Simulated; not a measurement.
# GaNH2 (triplet): PBE, r2SCAN, PBE0, B3LYP, wB97M-V, B2PLYP over vertical spin and charge gaps, cc-pVTZ, part 2 of 3

Gaussian basis; cc-pVTZ, all electrons in the functionals, frozen cores in the correlation of double hybrids and RPA.

### Step 16. PBE0, charge 1, quartet

File in.yaml:

```yaml
crystal:
  periodic: [false, false, false]
  atoms:
    - {symbol: N, position_ang: [-0.104201, 0.000000, 1.521268]}
    - {symbol: Ga, position_ang: [0.011438, 0.000000, -0.361116]}
    - {symbol: H, position_ang: [0.328389, -0.826162, 1.919816]}
    - {symbol: H, position_ang: [0.328389, 0.826162, 1.919816]}
basis:
  gaussian: {orbitals: cc-pVTZ}
total_charge: 1
magnetization: {spin_polarized: true, initial_magnetization: 3}
hamiltonian: {xc: {name: PBE0}}
output: {orbitals: {seedname: orbitals}}
```

Started as:

```bash
dft run in.yaml --threads 2 --pin off --events-out ev --progress --plain --max-ram 24576MiB --backend cuda --devices 0, --max-vram 18GiB
```

Log, shortened:

```text
Functional definition: PBE0
  name "PBE0"
  cite "Adamo & Barone, J. Chem. Phys. 110, 6158 (1999) doi:10.1063/1.478522"
  cite "Perdew, Burke & Ernzerhof, Phys. Rev. Lett. 77, 3865 (1996) doi:10.1103/PhysRevLett.77.3865"
  parent pbe
[...]
698 factors; their error is unknown
[...]
mean field -53880.71326449 eV, -1980.0796908108 hartree, gradient 7.4e-6 eV, S^2 3.755084; 3 other end points of the search recorded, 0 dependent functions left out
reference -53880.71329359 eV, -1980.0796918803 hartree; 21, 18 occupied and 80, 83 virtual orbitals, 698 factors
Total energy: -53880.71329359 eV, -1980.0796918803 hartree
```

Wall time 8 s (1 × H100 (card shared with other runs) with 2 threads of AMD EPYC 7R13, shared host); peak host memory 0.77 GiB.

From the report: ⟨S²⟩ of the determinant 3.755 (pure quartet: 3.75).

From charge 0, triplet: +10.302 eV.

Orbitals, density, ELF and potential are computed afterwards from the orbital file.

Frontier orbitals at PBE0/cc-pVTZ (alpha spin), with the share of their density that lies nearest to each atom:

```csv
orbital,energy (eV),lies on
HOMO,-9.87,Ga2 87 %
LUMO,-7.68,Ga2 87 %; N1 7 %
```

ELF in a plane through or near 3 of the atoms.

Ten even steps from ' ' (0.00) to '@' (1.00):
```
                                                        
                                                        
                                  ::------::..          
                                ::**##%%##**--..        
                    ....        ::%%@@@@@@@@%%**..      
                ..==**##==..    --%%@@@@@@@@@@%%--      
              ..==%%@@@@@@**::..::******##%%%%%%==..    
              ..==%%@@@@@@%%==::::::::::--==****==..    
                --**@@@@@@%%**++::::----::::--==--..    
                ..--**##++==####::**++==**::..::::      
                ..--**##++==####::++==****::..::::      
                --**@@@@@@%%##++::..----::::--==--..    
              ..==%%@@@@@@%%==::::::::::--==****==..    
              ..==##@@@@@@**::..::******##%%%%%%==..    
                ..==**##==..    --%%@@@@@@@@@@%%--      
                  ..::::        ::%%@@@@@@@@%%**..      
                                ::**######**==..        
                                  ----==--::..          
                                                        
                                                        
```
The map spans 8.4 Å across and 6.9 Å up, centred on the molecule. Atoms in the plane (x, y in Å): Ga2 (1.6, 0.0), H3 (-0.7, 0.8), H4 (-0.7, -0.8).

On the surface of density 0.002 e/bohr³ the electrostatic potential runs from 4.37 to 8.73 V.

The spin density lies nearest to Ga2 59 %; N1 32 %.

### Step 17. B3LYP, charge 0, triplet

in.yaml: that of step 16 with these lines changed.

```diff
@@ -9,5 +9,3 @@
   gaussian: {orbitals: cc-pVTZ}
-total_charge: 1
-magnetization: {spin_polarized: true, initial_magnetization: 3}
-hamiltonian: {xc: {name: PBE0}}
-output: {orbitals: {seedname: orbitals}}
+magnetization: {spin_polarized: true, initial_magnetization: 2}
+hamiltonian: {xc: {name: B3LYP}}
```

Same command.

Log, shortened:

```text
Functional definition: B3LYP
  name "B3LYP"
  cite "Stephens, Devlin, Chabalowski & Frisch, J. Phys. Chem. 98, 11623 (1994) doi:10.1021/j100096a001"
  cite "Becke, Phys. Rev. A 38, 3098 (1988) doi:10.1103/PhysRevA.38.3098"
  cite "Lee, Yang & Parr, Phys. Rev. B 37, 785 (1988) doi:10.1103/PhysRevB.37.785"
  cite "Vosko, Wilk & Nusair, Can. J. Phys. 58, 1200 (1980) doi:10.1139/p80-159"
[...]
687 factors; their error is unknown
[...]
mean field -53901.04124799 eV, -1980.8267304255 hartree, gradient 1.2e-5 eV, S^2 2.005472; 4 other end points of the search recorded, 0 dependent functions left out
reference -53901.04143576 eV, -1980.8267373260 hartree; 21, 19 occupied and 80, 82 virtual orbitals, 687 factors
Total energy: -53901.04143576 eV, -1980.8267373260 hartree
```

It took 11 s on 1 × H100 (card shared with other runs) with 2 threads of AMD EPYC 7R13, shared host; peak host memory 0.78 GiB.

From the report: ⟨S²⟩ of the determinant 2.005 (pure triplet: 2.00).

### Step 18. B3LYP, charge 0, singlet

in.yaml: that of step 17 with these lines changed.

```diff
@@ -9,3 +9,2 @@
   gaussian: {orbitals: cc-pVTZ}
-magnetization: {spin_polarized: true, initial_magnetization: 2}
 hamiltonian: {xc: {name: B3LYP}}
```

Started as:

```bash
dft run in.yaml --threads 1 --pin off --events-out ev --progress --plain --max-ram 4096MiB --backend cpu
```

Log, shortened:

```text
Functional definition: B3LYP
  name "B3LYP"
  cite "Stephens, Devlin, Chabalowski & Frisch, J. Phys. Chem. 98, 11623 (1994) doi:10.1021/j100096a001"
  cite "Becke, Phys. Rev. A 38, 3098 (1988) doi:10.1103/PhysRevA.38.3098"
  cite "Lee, Yang & Parr, Phys. Rev. B 37, 785 (1988) doi:10.1103/PhysRevB.37.785"
  cite "Vosko, Wilk & Nusair, Can. J. Phys. 58, 1200 (1980) doi:10.1139/p80-159"
[...]
687 factors; their error is unknown
[...]
mean field -53903.92027060 eV, -1980.9325325549 hartree, gradient 4.1e-5 eV, S^2 0.000000; 0 other end points of the search recorded, 0 dependent functions left out
reference -53903.92045373 eV, -1980.9325392852 hartree; 20, 20 occupied and 81, 81 virtual orbitals, 687 factors
Total energy: -53903.92045373 eV, -1980.9325392852 hartree
```

Run time: 1.3 s. Hardware: 1 thread of AMD EPYC 7R13, shared host.

From charge 0, triplet: -2.879 eV.

### Step 19. B3LYP, charge 0, quintet

in.yaml: that of step 18 with these lines changed.

```diff
@@ -9,2 +9,3 @@
   gaussian: {orbitals: cc-pVTZ}
+magnetization: {spin_polarized: true, initial_magnetization: 4}
 hamiltonian: {xc: {name: B3LYP}}
```

Started as:

```bash
dft run in.yaml --threads 2 --pin off --events-out ev --progress --plain --max-ram 24576MiB --backend cuda --devices 0, --max-vram 18GiB
```

Log, shortened:

```text
Functional definition: B3LYP
  name "B3LYP"
  cite "Stephens, Devlin, Chabalowski & Frisch, J. Phys. Chem. 98, 11623 (1994) doi:10.1021/j100096a001"
  cite "Becke, Phys. Rev. A 38, 3098 (1988) doi:10.1103/PhysRevA.38.3098"
  cite "Lee, Yang & Parr, Phys. Rev. B 37, 785 (1988) doi:10.1103/PhysRevB.37.785"
  cite "Vosko, Wilk & Nusair, Can. J. Phys. 58, 1200 (1980) doi:10.1139/p80-159"
[...]
687 factors; their error is unknown
[...]
mean field -53896.05287452 eV, -1980.6434110817 hartree, gradient 7.1e-5 eV, S^2 6.003980; 0 other end points of the search recorded, 0 dependent functions left out
reference -53896.05306321 eV, -1980.6434180159 hartree; 22, 18 occupied and 79, 83 virtual orbitals, 687 factors
Total energy: -53896.05306321 eV, -1980.6434180159 hartree
```

It took 7 s on 1 × H100 (card shared with other runs) with 2 threads of AMD EPYC 7R13, shared host; peak host memory 0.78 GiB.

From the report: ⟨S²⟩ of the determinant 6.004 (pure quintet: 6.00).

From charge 0, triplet: +4.988 eV.

### Step 20. B3LYP, charge 1, doublet

in.yaml: that of step 19 with these lines changed.

```diff
@@ -9,3 +9,4 @@
   gaussian: {orbitals: cc-pVTZ}
-magnetization: {spin_polarized: true, initial_magnetization: 4}
+total_charge: 1
+magnetization: {spin_polarized: true, initial_magnetization: 1}
 hamiltonian: {xc: {name: B3LYP}}
```

Launched as before.

Log, shortened:

```text
Functional definition: B3LYP
  name "B3LYP"
  cite "Stephens, Devlin, Chabalowski & Frisch, J. Phys. Chem. 98, 11623 (1994) doi:10.1021/j100096a001"
  cite "Becke, Phys. Rev. A 38, 3098 (1988) doi:10.1103/PhysRevA.38.3098"
  cite "Lee, Yang & Parr, Phys. Rev. B 37, 785 (1988) doi:10.1103/PhysRevB.37.785"
  cite "Vosko, Wilk & Nusair, Can. J. Phys. 58, 1200 (1980) doi:10.1139/p80-159"
[...]
687 factors; their error is unknown
[...]
mean field -53895.36715007 eV, -1980.6182111733 hartree, gradient 3.0e-5 eV, S^2 0.762166; 0 other end points of the search recorded, 0 dependent functions left out
reference -53895.36734164 eV, -1980.6182182133 hartree; 20, 19 occupied and 81, 82 virtual orbitals, 687 factors
Total energy: -53895.36734164 eV, -1980.6182182133 hartree
```

It took 6.5 s on 1 × H100 (card shared with other runs) with 2 threads of AMD EPYC 7R13, shared host; peak host memory 0.78 GiB.

From the report: ⟨S²⟩ of the determinant 0.762 (pure doublet: 0.75).

From charge 0, triplet: +5.674 eV.

### Step 21. B3LYP, charge 1, quartet

in.yaml: that of step 20 with these lines changed.

```diff
@@ -10,3 +10,3 @@
 total_charge: 1
-magnetization: {spin_polarized: true, initial_magnetization: 1}
+magnetization: {spin_polarized: true, initial_magnetization: 3}
 hamiltonian: {xc: {name: B3LYP}}
```

Same command.

Log, shortened:

```text
Functional definition: B3LYP
  name "B3LYP"
  cite "Stephens, Devlin, Chabalowski & Frisch, J. Phys. Chem. 98, 11623 (1994) doi:10.1021/j100096a001"
  cite "Becke, Phys. Rev. A 38, 3098 (1988) doi:10.1103/PhysRevA.38.3098"
  cite "Lee, Yang & Parr, Phys. Rev. B 37, 785 (1988) doi:10.1103/PhysRevB.37.785"
  cite "Vosko, Wilk & Nusair, Can. J. Phys. 58, 1200 (1980) doi:10.1139/p80-159"
[...]
687 factors; their error is unknown
[...]
mean field -53890.53325469 eV, -1980.4405687946 hartree, gradient 6.9e-6 eV, S^2 3.754382; 4 other end points of the search recorded, 0 dependent functions left out
reference -53890.53345037 eV, -1980.4405759857 hartree; 21, 18 occupied and 80, 83 virtual orbitals, 687 factors
Total energy: -53890.53345037 eV, -1980.4405759857 hartree
```

Wall time 7 s (1 × H100 (card shared with other runs) with 2 threads of AMD EPYC 7R13, shared host); peak host memory 0.77 GiB.

From the report: ⟨S²⟩ of the determinant 3.754 (pure quartet: 3.75).

From charge 0, triplet: +10.508 eV.

### Step 22. wB97M-V, charge 0, triplet

in.yaml: that of step 21 with these lines changed.

```diff
@@ -9,4 +9,4 @@
   gaussian: {orbitals: cc-pVTZ}
-total_charge: 1
-magnetization: {spin_polarized: true, initial_magnetization: 3}
-hamiltonian: {xc: {name: B3LYP}}
+magnetization: {spin_polarized: true, initial_magnetization: 2}
+hamiltonian: {xc: {name: wB97M-V}}
+output: {forces: true, orbitals: {seedname: orbitals}}
```

The command is unchanged.

Log:

```text
Functional definition: wB97M-V
  name "wB97M-V"
  cite "Mardirossian & Head-Gordon, J. Chem. Phys. 144, 214110 (2016) doi:10.1063/1.4952647"
  cite "Becke, J. Chem. Phys. 107, 8554 (1997) doi:10.1063/1.475007"
  cite "Vydrov & Van Voorhis, J. Chem. Phys. 133, 244103 (2010) doi:10.1063/1.3521275"
  # Of w^i u^j: cxij and so on, Table III.
  parameter omega = 0.3/bohr
  parameter cx = 0.15
  parameter cx01 = 1.007
  parameter cx10 = 0.259
  parameter css00 = 0.443
  parameter css04 = -1.437
  parameter css10 = -4.535
  parameter css20 = -3.390
  parameter css43 = 4.278
  parameter cos00 = 1.000
  parameter cos10 = 1.358
  parameter cos20 = 2.924
  parameter cos21 = -8.812
  parameter cos60 = -1.390
  parameter cos61 = 9.142
  parameter b = 6.0
  parameter c = 0.01
  gx(w, u) = 1 - cx + cx01*u + cx10*w
  gss(w, u) = css00 + css04*u^4 + css10*w + css20*w^2 + css43*w^4*u^3
  gos(w, u) = cos00 + cos10*w + (cos20 + cos21*u)*w^2 + (cos60 + cos61*u)*w^6
  exchange = spin_sum(e_x_unif_sr(omega)*gx(b97_w, b97_u_x)) + cx*exact_x_sr(omega) + exact_x_lr(omega)
  correlation = spin_sum(e_c_pw_mod_same_spin*gss(b97_w, b97_u_same))
      + integral(e_c_pw_mod_opposite_spin*gos(b97_w_opposite, b97_u_opposite)) + vv10(b, c)
675 factors; their error is unknown
150 factors; integrals over basis functions are off by at most 1.8e-5 eV
mean field evaluation 1: about -53891.2557 eV, gradient 3.4e1 eV
mean field evaluation 2: about -53888.2009 eV, gradient 4.2e1 eV
mean field evaluation 4: about -53895.9215 eV, gradient 6.2e-1 eV
mean field evaluation 8: about -53895.9306 eV, gradient 8.1e-2 eV
mean field evaluation 16: about -53896.0438 eV, gradient 2.2e-3 eV
mean field evaluation 32: about -53896.0438 eV, gradient 5.0e-6 eV
mean field -53896.04384351 eV, -1980.6430791983 hartree, gradient 5.0e-6 eV, S^2 2.006101; 1 other end points of the search recorded, 0 dependent functions left out
the calculation of the forces begins
reference -53896.04387858 eV, -1980.6430804872 hartree; 21, 19 occupied and 80, 82 virtual orbitals, 675 factors
Total energy: -53896.04387858 eV, -1980.6430804872 hartree
Atom 0 at    -0.104201     0.000000     1.521268 Å, force     0.033651     0.000000    -0.002741 eV/Å
Atom 1 at     0.011438     0.000000    -0.361116 Å, force    -0.000388    -0.000000     0.043263 eV/Å
Atom 2 at     0.328389    -0.826162     1.919816 Å, force    -0.016631     0.049888    -0.020261 eV/Å
Atom 3 at     0.328389     0.826162     1.919816 Å, force    -0.016631    -0.049888    -0.020261 eV/Å
Dipole moment:     0.201739    -0.000000     0.159507 e Å
```

Wall time 15 s (1 × H100 (card shared with other runs) with 2 threads of AMD EPYC 7R13, shared host); peak host memory 0.85 GiB.

From the report: ⟨S²⟩ of the determinant 2.006 (pure triplet: 2.00).

### Step 23. wB97M-V, charge 0, singlet

in.yaml: that of step 22 with these lines changed.

```diff
@@ -9,3 +9,2 @@
   gaussian: {orbitals: cc-pVTZ}
-magnetization: {spin_polarized: true, initial_magnetization: 2}
 hamiltonian: {xc: {name: wB97M-V}}
```

Started as:

```bash
dft run in.yaml --threads 1 --pin off --events-out ev --progress --plain --max-ram 4096MiB --backend cpu
```

Log, shortened:

```text
Functional definition: wB97M-V
  name "wB97M-V"
  cite "Mardirossian & Head-Gordon, J. Chem. Phys. 144, 214110 (2016) doi:10.1063/1.4952647"
  cite "Becke, J. Chem. Phys. 107, 8554 (1997) doi:10.1063/1.475007"
  cite "Vydrov & Van Voorhis, J. Chem. Phys. 133, 244103 (2010) doi:10.1063/1.3521275"
  # Of w^i u^j: cxij and so on, Table III.
[...]
  gx(w, u) = 1 - cx + cx01*u + cx10*w
[...]
Total energy: -53898.97630844 eV, -1980.7508452970 hartree
Atom 0 at    -0.104201     0.000000     1.521268 Å, force     0.260197    -0.000000    -0.575821 eV/Å
Atom 1 at     0.011438     0.000000    -0.361116 Å, force    -0.169609    -0.000000    -0.107456 eV/Å
Atom 2 at     0.328389    -0.826162     1.919816 Å, force    -0.045294     0.063758     0.341639 eV/Å
Atom 3 at     0.328389     0.826162     1.919816 Å, force    -0.045294    -0.063758     0.341639 eV/Å
Dipole moment:     0.238624    -0.000000     0.079918 e Å
```

It took 4.5 s on 1 thread of AMD EPYC 7R13, shared host.

From charge 0, triplet: -2.932 eV.

### Step 24. wB97M-V, charge 0, quintet

in.yaml: that of step 23 with these lines changed.

```diff
@@ -9,2 +9,3 @@
   gaussian: {orbitals: cc-pVTZ}
+magnetization: {spin_polarized: true, initial_magnetization: 4}
 hamiltonian: {xc: {name: wB97M-V}}
```

Started as:

```bash
dft run in.yaml --threads 2 --pin off --events-out ev --progress --plain --max-ram 24576MiB --backend cuda --devices 0, --max-vram 18GiB
```

Log:

```text
Functional definition: wB97M-V
  name "wB97M-V"
  cite "Mardirossian & Head-Gordon, J. Chem. Phys. 144, 214110 (2016) doi:10.1063/1.4952647"
  cite "Becke, J. Chem. Phys. 107, 8554 (1997) doi:10.1063/1.475007"
  cite "Vydrov & Van Voorhis, J. Chem. Phys. 133, 244103 (2010) doi:10.1063/1.3521275"
  # Of w^i u^j: cxij and so on, Table III.
  parameter omega = 0.3/bohr
  parameter cx = 0.15
  parameter cx01 = 1.007
  parameter cx10 = 0.259
  parameter css00 = 0.443
  parameter css04 = -1.437
  parameter css10 = -4.535
  parameter css20 = -3.390
  parameter css43 = 4.278
  parameter cos00 = 1.000
  parameter cos10 = 1.358
  parameter cos20 = 2.924
  parameter cos21 = -8.812
  parameter cos60 = -1.390
  parameter cos61 = 9.142
  parameter b = 6.0
  parameter c = 0.01
  gx(w, u) = 1 - cx + cx01*u + cx10*w
  gss(w, u) = css00 + css04*u^4 + css10*w + css20*w^2 + css43*w^4*u^3
  gos(w, u) = cos00 + cos10*w + (cos20 + cos21*u)*w^2 + (cos60 + cos61*u)*w^6
  exchange = spin_sum(e_x_unif_sr(omega)*gx(b97_w, b97_u_x)) + cx*exact_x_sr(omega) + exact_x_lr(omega)
  correlation = spin_sum(e_c_pw_mod_same_spin*gss(b97_w, b97_u_same))
      + integral(e_c_pw_mod_opposite_spin*gos(b97_w_opposite, b97_u_opposite)) + vv10(b, c)
675 factors; their error is unknown
150 factors; integrals over basis functions are off by at most 1.8e-5 eV
mean field evaluation 1: about -53888.5714 eV, gradient 1.8e1 eV
mean field evaluation 2: about -53889.5539 eV, gradient 1.5e1 eV
mean field evaluation 4: about -53890.7684 eV, gradient 1.6e0 eV
mean field evaluation 8: about -53891.0574 eV, gradient 1.1e-1 eV
mean field evaluation 16: about -53891.1708 eV, gradient 3.0e-3 eV
mean field -53891.17075281 eV, -1980.4639964181 hartree, gradient 8.9e-5 eV, S^2 6.004199; 0 other end points of the search recorded, 0 dependent functions left out
the calculation of the forces begins
reference -53891.17078641 eV, -1980.4639976532 hartree; 22, 18 occupied and 79, 83 virtual orbitals, 675 factors
Total energy: -53891.17078641 eV, -1980.4639976532 hartree
Atom 0 at    -0.104201     0.000000     1.521268 Å, force     1.601367     0.000000     1.882689 eV/Å
Atom 1 at     0.011438     0.000000    -0.361116 Å, force    -0.365432     0.000000    -3.185687 eV/Å
Atom 2 at     0.328389    -0.826162     1.919816 Å, force    -0.617968    -0.225273     0.651499 eV/Å
Atom 3 at     0.328389     0.826162     1.919816 Å, force    -0.617968     0.225273     0.651499 eV/Å
Dipole moment:     0.121306    -0.000000     1.100131 e Å
```

Wall time 6 s (1 × H100 (card shared with other runs) with 2 threads of AMD EPYC 7R13, shared host); peak host memory 0.85 GiB.

From the report: ⟨S²⟩ of the determinant 6.004 (pure quintet: 6.00).

From charge 0, triplet: +4.873 eV.

### Step 25. wB97M-V, charge 1, doublet

in.yaml: that of step 24 with these lines changed.

```diff
@@ -9,4 +9,5 @@
   gaussian: {orbitals: cc-pVTZ}
-magnetization: {spin_polarized: true, initial_magnetization: 4}
+total_charge: 1
+magnetization: {spin_polarized: true, initial_magnetization: 1}
 hamiltonian: {xc: {name: wB97M-V}}
-output: {forces: true, orbitals: {seedname: orbitals}}
+output: {orbitals: {seedname: orbitals}}
```

Launched as before.

Log, shortened:

```text
Functional definition: wB97M-V
  name "wB97M-V"
  cite "Mardirossian & Head-Gordon, J. Chem. Phys. 144, 214110 (2016) doi:10.1063/1.4952647"
  cite "Becke, J. Chem. Phys. 107, 8554 (1997) doi:10.1063/1.475007"
  cite "Vydrov & Van Voorhis, J. Chem. Phys. 133, 244103 (2010) doi:10.1063/1.3521275"
  # Of w^i u^j: cxij and so on, Table III.
[...]
  gx(w, u) = 1 - cx + cx01*u + cx10*w
[...]
      + integral(e_c_pw_mod_opposite_spin*gos(b97_w_opposite, b97_u_opposite)) + vv10(b, c)
675 factors; their error is unknown
150 factors; integrals over basis functions are off by at most 1.8e-5 eV
[...]
mean field -53890.40269061 eV, -1980.4357706531 hartree, gradient 4.0e-5 eV, S^2 0.766102; 2 other end points of the search recorded, 0 dependent functions left out
reference -53890.40273065 eV, -1980.4357721246 hartree; 20, 19 occupied and 81, 82 virtual orbitals, 675 factors
Total energy: -53890.40273065 eV, -1980.4357721246 hartree
```

Run time: 8 s. Hardware: 1 × H100 (card shared with other runs) with 2 threads of AMD EPYC 7R13, shared host; peak host memory 0.84 GiB.

From the report: ⟨S²⟩ of the determinant 0.766 (pure doublet: 0.75).

From charge 0, triplet: +5.641 eV.

### Step 26. wB97M-V, charge 1, quartet

in.yaml: that of step 25 with these lines changed.

```diff
@@ -10,3 +10,3 @@
 total_charge: 1
-magnetization: {spin_polarized: true, initial_magnetization: 1}
+magnetization: {spin_polarized: true, initial_magnetization: 3}
 hamiltonian: {xc: {name: wB97M-V}}
```

Same command.

Log, shortened:

```text
Functional definition: wB97M-V
  name "wB97M-V"
  cite "Mardirossian & Head-Gordon, J. Chem. Phys. 144, 214110 (2016) doi:10.1063/1.4952647"
  cite "Becke, J. Chem. Phys. 107, 8554 (1997) doi:10.1063/1.475007"
  cite "Vydrov & Van Voorhis, J. Chem. Phys. 133, 244103 (2010) doi:10.1063/1.3521275"
  # Of w^i u^j: cxij and so on, Table III.
[...]
  gx(w, u) = 1 - cx + cx01*u + cx10*w
[...]
      + integral(e_c_pw_mod_opposite_spin*gos(b97_w_opposite, b97_u_opposite)) + vv10(b, c)
675 factors; their error is unknown
150 factors; integrals over basis functions are off by at most 1.8e-5 eV
[...]
mean field -53885.69051157 eV, -1980.2626012672 hartree, gradient 1.1e-5 eV, S^2 3.754960; 3 other end points of the search recorded, 0 dependent functions left out
reference -53885.69054755 eV, -1980.2626025897 hartree; 21, 18 occupied and 80, 83 virtual orbitals, 675 factors
Total energy: -53885.69054755 eV, -1980.2626025897 hartree
```

Run time: 6.5 s. Hardware: 1 × H100 (card shared with other runs) with 2 threads of AMD EPYC 7R13, shared host; peak host memory 0.85 GiB.

From the report: ⟨S²⟩ of the determinant 3.755 (pure quartet: 3.75).

From charge 0, triplet: +10.353 eV.

### Step 27. B2PLYP, charge 0, triplet

in.yaml: that of step 26 with these lines changed.

```diff
@@ -9,5 +9,4 @@
   gaussian: {orbitals: cc-pVTZ}
-total_charge: 1
-magnetization: {spin_polarized: true, initial_magnetization: 3}
-hamiltonian: {xc: {name: wB97M-V}}
-output: {orbitals: {seedname: orbitals}}
+magnetization: {spin_polarized: true, initial_magnetization: 2}
+hamiltonian: {xc: {name: B2PLYP}}
+correlation: {electrons: outside_noble_gas}
```

Same command.

Log, shortened:

```text
Functional definition: B2PLYP
  name "B2PLYP"
  cite "Grimme, J. Chem. Phys. 124, 034108 (2006) doi:10.1063/1.2148954"
  cite "Becke, Phys. Rev. A 38, 3098 (1988) doi:10.1103/PhysRevA.38.3098"
  cite "Lee, Yang & Parr, Phys. Rev. B 37, 785 (1988) doi:10.1103/PhysRevB.37.785"
[...]
621 factors; integrals over basis functions are off by at most 9.7e-4 eV
[...]
mean field -53884.88739930 eV, -1980.2330874358 hartree, gradient 1.0e-6 eV, S^2 2.011394; 3 other end points of the search recorded, 0 dependent functions left out
15 core orbitals not correlated: weight in the atoms' cores, before any rotation towards them, 0.627 or more for the frozen orbitals, at most 0.380 for the correlated occupied ones
reference -53884.88751869 eV, -1980.2330918233 hartree; 6, 4 occupied and 80, 82 virtual orbitals, 621 factors
second order -8.60629044 eV of doubles, -0.00000000 eV of singles
Total energy: -53887.21121711 eV, -1980.3184861651 hartree
```

It took 7 s on 1 × H100 (card shared with other runs) with 2 threads of AMD EPYC 7R13, shared host; peak host memory 0.76 GiB.

From the report: ⟨S²⟩ of the determinant 2.011 (pure triplet: 2.00).

[end of part 2 of 3]
